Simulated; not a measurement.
# H₂ on a Ti(111) slab cut from the Im-3m phase: a line through a two-coordinate scan, part 2 of 2

Aim: follow the energy of H₂ on a Ti(111) slab cut from the Im-3m phase (6 atoms of substrate and one adsorbate in a 1 × 1 cell) along one coordinate, distance H7-H8, with the other held at height of the H2 axis above the plane of Ti6 = 1.73 Å.

DFT PBE, scalar-relativistic, plane waves, PAW. Earlier steps stand in the parts before.

## Step 6: Changed: n_extra_bands 8, dr2_threshold 1.0e-09

The input, input.yaml:

```yaml
crystal:
  lattice:
    - [4.6037402166, 0.0, 0.0]
    - [-2.3018701083, 3.98695598, 0.0]
    - [0.0, 0.0, 22.4968207969]
  atoms:
    - { symbol: Ti, position: [0.6666666667, 0.3333333333, 0.177802901] }
    - { symbol: Ti, position: [0.3333333333, 0.6666666667, 0.2195747826] }
    - { symbol: Ti, position: [0.0, 0.0, 0.2613466643] }
    - { symbol: Ti, position: [0.6666666667, 0.3333333333, 0.2980472831] }
    - { symbol: Ti, position: [0.3333333333, 0.6666666667, 0.3304570154] }
    - { symbol: Ti, position: [0.0, 0.0, 0.3776898467] }
    - { symbol: H, position: [0.2592793429, 0.7407206571, 0.4545896013] }
    - { symbol: H, position: [0.4073873238, 0.5926126762, 0.4545896013] }
basis:
  ecutwfc: 420
kpoints:
  mp_grid: { grid: [6, 6, 1] }
hamiltonian:
  xc: pbe
  pseudopotentials: { kind: paw, paw: { folder: soft_1 } }
scf:
  occupations: { method: gaussian, width: 0.1 }
  n_extra_bands: 8
  convergence: { dr2_threshold: 1.0e-09 }
output:
  forces: true
  eigenvalues: true
efield:
  axis: 3
  dipole_correction: true
  ramp_width: 0.04
```

The run is started by

```console
dft run input.yaml --threads 1 --pin off --max-ram 3072MiB --backend cpu --events-out ev --progress --plain --runs-dir out
```

The program printed, shortened:

```text
Warning: RAYON_NUM_THREADS=1 ignored (pool sized by the plan → 1); use --threads N
scf.n_extra_bands = 8 over 37 filled bands (N_el = 74.0): the run solves 45 bands
[...]
Pseudopotentials: kind: paw
Pseudopotential: Ti, paw, valence charge 12, recommended cutoff 420 eV (normal), <dir>
Pseudopotential: H, paw, valence charge 1, recommended cutoff 420 eV (normal), <dir>
Functional definition: PBE
[...]
Crystal: 8 atoms, lattice volume = 412.927 Å³
Basis set: ecut = 420 eV, 8133 PW (Γ), exchange–correlation on 64×64×320 points (8 copies of the dense FFT grid, shifted against one another)
Bands: 45, of which v1, the nominal top of the filled ones, is band 37 counted from 1 (36 counted from 0)
Symmetry: 2 space group operations
Space group: Cm (ITA 8), of the structure as read, at distance tolerance 7.4e-5 Å
k-points: 13 of 36 (time reversal used)
[...]
SCF converged after 17 iterations
Free energy (F): -15023.348947 eV
[...]
E sigma→0 (E₀):  -15023.307467 eV
Entropy (-TS):   -0.082960 eV (-10.370 meV/atom)
Fermi energy:    0.800105 eV
Dipole field:    D = -0.015199 V/Å  (p = -0.034685 e·Å, saw-weighted, corrected)
Work function:   Φ+ = 3.8064 eV   Φ− = 3.4644 eV
Levels:          The Fermi level and band energies are counted from a zero that moves with the ramp; work functions are not
[...]
--- Forces (eV/Å), atoms counted from 1 ---
  atom   1  Ti     0.02142089    -0.01236736     0.08429198
  atom   2  Ti    -0.02089242     0.01206225     0.33953158
  atom   3  Ti    -0.02131027     0.01230349    -0.39219769
  atom   4  Ti    -0.01327772     0.00766589    -0.09899669
  atom   5  Ti    -0.00657193     0.00379431     0.87174143
  atom   6  Ti     0.02538979    -0.01465880     0.14016292
  atom   7  H      2.27281595    -1.31221090    -0.44234084
  atom   8  H     -2.25757607     1.30341215    -0.50220509
[...]
--- Band table (eV; the first three rows and the last of 13) ---
[...]
```

Wall time 30 s (1 thread of Intel Xeon Platinum 8488C (Sapphire Rapids), shared host); peak memory 0.62 GiB.

```
    run     ending  energy change  gap (eV)  force (eV/Å)  cycles  time
 step 5  converged              0      0.00          2.66      15  32 s
variant  converged   0.0 meV/atom      0.00          2.66      17  30 s
```

With the changed convergence setting the energy agrees within 0.5 meV/atom. Cost: 17 SCF cycles against 15.

## Step 7: Grid point (1.495 Å, 1.73 Å)

The input, input.yaml:

```yaml
crystal:
  lattice:
    - [4.6037402166, 0.0, 0.0]
    - [-2.3018701083, 3.98695598, 0.0]
    - [0.0, 0.0, 22.4968207969]
  atoms:
    - { symbol: Ti, position: [0.6666666667, 0.3333333333, 0.177802901] }
    - { symbol: Ti, position: [0.3333333333, 0.6666666667, 0.2195747826] }
    - { symbol: Ti, position: [0.0, 0.0, 0.2613466643] }
    - { symbol: Ti, position: [0.6666666667, 0.3333333333, 0.2980472831] }
    - { symbol: Ti, position: [0.3333333333, 0.6666666667, 0.3304570154] }
    - { symbol: Ti, position: [0.0, 0.0, 0.3776898467] }
    - { symbol: H, position: [0.2395901363, 0.7604098637, 0.4545896013] }
    - { symbol: H, position: [0.4270765304, 0.5729234696, 0.4545896013] }
basis:
  ecutwfc: 420
kpoints:
  mp_grid: { grid: [6, 6, 1] }
hamiltonian:
  xc: pbe
  pseudopotentials: { kind: paw, paw: { folder: soft_1 } }
scf:
  occupations: { method: gaussian, width: 0.1 }
output:
  forces: true
  eigenvalues: true
efield:
  axis: 3
  dipole_correction: true
  ramp_width: 0.04
```

The run is started by

```console
dft run input.yaml --threads 1 --pin off --max-ram 3072MiB --backend cpu --events-out ev --progress --plain --runs-dir out
```

The program printed, shortened:

```text
[...]
SCF converged after 16 iterations
Free energy (F): -15022.722829 eV
[...]
E sigma→0 (E₀):  -15022.678632 eV
Entropy (-TS):   -0.088394 eV (-11.049 meV/atom)
Fermi energy:    0.439543 eV
Dipole field:    D = -0.056559 V/Å  (p = -0.129067 e·Å, saw-weighted, corrected)
Work function:   Φ+ = 4.7250 eV   Φ− = 3.4526 eV
Levels:          The Fermi level and band energies are counted from a zero that moves with the ramp; work functions are not
[...]
--- Forces (eV/Å), atoms counted from 1 ---
  atom   1  Ti     0.01569197    -0.00905976     0.07904705
  atom   2  Ti    -0.02532844     0.01462338     0.28390880
  atom   3  Ti    -0.02459719     0.01420120    -0.45616574
  atom   4  Ti    -0.00209727     0.00121086    -0.23267070
  atom   5  Ti    -0.02973037     0.01716484     1.33937444
  atom   6  Ti     0.18271709    -0.10549176     0.83429817
  atom   7  H      1.11716589    -0.64499603    -0.88304479
  atom   8  H     -1.23380232     0.71233610    -0.96467576
[...]
--- Band table (eV; the first three rows and the last of 13) ---
[...]
```

It took 29 s on 1 thread of Intel Xeon Platinum 8488C (Sapphire Rapids), shared host; peak memory 0.59 GiB.

This gives work function 4.73 eV (top face), 3.45 eV (bottom face); dipole along +c -0.129 e·Å per cell.

## Step 8: Point (1.849 Å, 1.73 Å)

input.yaml: that of step 7 with these lines changed.

```diff
@@ -12,4 +12,4 @@
     - { symbol: Ti, position: [0.0, 0.0, 0.3776898467] }
-    - { symbol: H, position: [0.2395901363, 0.7604098637, 0.4545896013] }
-    - { symbol: H, position: [0.4270765304, 0.5729234696, 0.4545896013] }
+    - { symbol: H, position: [0.2173927505, 0.7826072495, 0.4545896013] }
+    - { symbol: H, position: [0.4492739162, 0.5507260838, 0.4545896013] }
 basis:
```

The run is started by

```console
dft run input.yaml --threads 1 --pin off --max-ram 3072MiB --backend cpu --events-out ev --progress --plain --runs-dir out
```

The program printed, shortened:

```text
Warning: RAYON_NUM_THREADS=1 ignored (pool sized by the plan → 1); use --threads N
[...]
[... 4 set-up lines as earlier in the session ...]
[...]
Crystal: 8 atoms, lattice volume = 412.927 Å³
Basis set: ecut = 420 eV, 8133 PW (Γ), exchange–correlation on 64×64×320 points (8 copies of the dense FFT grid, shifted against one another)
Bands: 45, of which v1, the nominal top of the filled ones, is band 37 counted from 1 (36 counted from 0)
[... 2 set-up lines as earlier in the session ...]
k-points: 13 of 36 (time reversal used)
[...]
SCF converged after 16 iterations
Free energy (F): -15022.435534 eV
[...]
E sigma→0 (E₀):  -15022.388794 eV
Entropy (-TS):   -0.093480 eV (-11.685 meV/atom)
Fermi energy:    0.138339 eV
Dipole field:    D = -0.091095 V/Å  (p = -0.207878 e·Å, saw-weighted, corrected)
Work function:   Φ+ = 5.4820 eV   Φ− = 3.4326 eV
Levels:          The Fermi level and band energies are counted from a zero that moves with the ramp; work functions are not
[...]
--- Forces (eV/Å), atoms counted from 1 ---
  atom   1  Ti     0.00344755    -0.00199044     0.07791977
  atom   2  Ti    -0.01993332     0.01150851     0.26699034
  atom   3  Ti    -0.01447598     0.00835771    -0.54737085
  atom   4  Ti     0.00682221    -0.00393880    -0.35030741
  atom   5  Ti    -0.07262261     0.04192868     1.57971372
  atom   6  Ti     0.38400878    -0.22170757     1.54909297
  atom   7  H      0.18509742    -0.10686605    -1.25128657
  atom   8  H     -0.47233361     0.27270194    -1.32470912
[...]
--- Band table (eV; the first three rows and the last of 13) ---
[...]
```

Wall time 28 s (1 thread of Intel Xeon Platinum 8488C (Sapphire Rapids), shared host); peak memory 0.61 GiB.

From the log: work function 5.48 eV (top face), 3.43 eV (bottom face); dipole along +c -0.208 e·Å per cell.

## Step 9: Point (2.235 Å, 1.73 Å)

input.yaml: that of step 8 with these lines changed.

```diff
@@ -12,4 +12,4 @@
     - { symbol: Ti, position: [0.0, 0.0, 0.3776898467] }
-    - { symbol: H, position: [0.2173927505, 0.7826072495, 0.4545896013] }
-    - { symbol: H, position: [0.4492739162, 0.5507260838, 0.4545896013] }
+    - { symbol: H, position: [0.1931888214, 0.8068111786, 0.4545896013] }
+    - { symbol: H, position: [0.4734778453, 0.5265221547, 0.4545896013] }
 basis:
```

The run is started by

```console
dft run input.yaml --threads 1 --pin off --max-ram 3072MiB --backend cpu --events-out ev --progress --plain --runs-dir out
```

The program printed, shortened:

```text
[...]
SCF converged after 16 iterations
Free energy (F): -15022.389283 eV
[...]
E sigma→0 (E₀):  -15022.342249 eV
Entropy (-TS):   -0.094067 eV (-11.758 meV/atom)
Fermi energy:    -0.055159 eV
Dipole field:    D = -0.112810 V/Å  (p = -0.257431 e·Å, saw-weighted, corrected)
Work function:   Φ+ = 5.9576 eV   Φ− = 3.4197 eV
Levels:          The Fermi level and band energies are counted from a zero that moves with the ramp; work functions are not
[...]
--- Forces (eV/Å), atoms counted from 1 ---
  atom   1  Ti    -0.00077793     0.00044914     0.08167334
  atom   2  Ti    -0.00794053     0.00458447     0.29259336
  atom   3  Ti    -0.00967386     0.00558520    -0.64657576
  atom   4  Ti    -0.01514588     0.00874448    -0.40619159
  atom   5  Ti    -0.10432696     0.06023320     1.51300010
  atom   6  Ti     0.59952722    -0.34613720     2.09316155
  atom   7  H     -0.28278446     0.16326568    -1.42940937
  atom   8  H     -0.17888253     0.10327788    -1.49813734
[...]
--- Band table (eV; the first three rows and the last of 13) ---
[...]
```

Wall time 34 s (1 thread of Intel Xeon Platinum 8488C (Sapphire Rapids), shared host); peak memory 0.62 GiB.

From the log: work function 5.96 eV (top face), 3.42 eV (bottom face); dipole along +c -0.257 e·Å per cell.

## Step 10: Point (2.650 Å, 1.73 Å)

input.yaml: that of step 9 with these lines changed.

```diff
@@ -12,4 +12,4 @@
     - { symbol: Ti, position: [0.0, 0.0, 0.3776898467] }
-    - { symbol: H, position: [0.1931888214, 0.8068111786, 0.4545896013] }
-    - { symbol: H, position: [0.4734778453, 0.5265221547, 0.4545896013] }
+    - { symbol: H, position: [0.1671664623, 0.8328335377, 0.4545896013] }
+    - { symbol: H, position: [0.4995002043, 0.5004997957, 0.4545896013] }
 basis:
```

The run is started by

```console
dft run input.yaml --threads 1 --pin off --max-ram 3072MiB --backend cpu --events-out ev --progress --plain --runs-dir out
```

The program printed, shortened:

```text
[...]
SCF converged after 16 iterations
Free energy (F): -15022.446461 eV
[...]
E sigma→0 (E₀):  -15022.401692 eV
Entropy (-TS):   -0.089538 eV (-11.192 meV/atom)
Fermi energy:    -0.152373 eV
Dipole field:    D = -0.122790 V/Å  (p = -0.280204 e·Å, saw-weighted, corrected)
Work function:   Φ+ = 6.1856 eV   Φ− = 3.4232 eV
Levels:          The Fermi level and band energies are counted from a zero that moves with the ramp; work functions are not
[...]
--- Forces (eV/Å), atoms counted from 1 ---
  atom   1  Ti     0.00212023    -0.00122412     0.08038862
  atom   2  Ti     0.00870591    -0.00502636     0.34811770
  atom   3  Ti    -0.01930748     0.01114718    -0.72477344
  atom   4  Ti    -0.05571001     0.03216419    -0.39621222
  atom   5  Ti    -0.11804718     0.06815457     1.22196609
  atom   6  Ti     0.78011145    -0.45039756     2.37378553
  atom   7  H     -0.45468844     0.26251449    -1.39155582
  atom   8  H     -0.14317800     0.08266386    -1.51166208
[...]
--- Band table (eV; the first three rows and the last of 13) ---
[...]
```

Wall time 28 s (1 thread of Intel Xeon Platinum 8488C (Sapphire Rapids), shared host); peak memory 0.62 GiB.

Read from this run: work function 6.19 eV (top face), 3.42 eV (bottom face); dipole along +c -0.280 e·Å per cell.

## Step 11: Results

The summary covers parts 1 to 2.

```
distance H7-H8 (Å)  step  energy (eV)  slope (eV per Å)  work function of the top face (eV)  dipole moment (e·Å)
             0.650     –         0.28              −5.3                                2.70                 0.08
             0.750     3         0.00              −0.7                                2.82                 0.06
             0.919     4         0.20               2.4                                3.12                 0.04
             1.181     5         0.91               2.6                                3.81                −0.03
             1.495     7         1.54               1.4                                4.72                −0.13
             1.849     8         1.83               0.4                                5.48                −0.21
             2.235     9         1.87              −0.1                                5.96                −0.26
             2.650    10         1.82              −0.2                                6.19                −0.28
```

Energies count from the lowest point of the line. Rows without a step come from runs not printed here or follow by symmetry. Slopes come from the forces (and the stress, where the cell changes), not from differences of energies.

```
                                                                     run       outcome
step 6, run with n_extra_bands 8, dr2_threshold 1.0e-09 (against step 5)  0.0 meV/atom
```

In words: Of the points computed the energy is lowest at 0.750 Å. Energies and slopes round the minimum, fitted together, put the minimum at 0.7744 Å, with a curvature of about 27 eV per Å². The highest point computed, at 2.235 Å, lies 1.87 eV above the lowest. This is one cut through a surface in two coordinates; the map's lowest point lies off it. The runs have no spin polarisation; an open-shell atom or a torn bond's fragment regains its moment more than about 2.3 Å from its partners, so points where that holds lie too high, by up to some tenths of an eV; an intact closed-shell molecule is not affected.
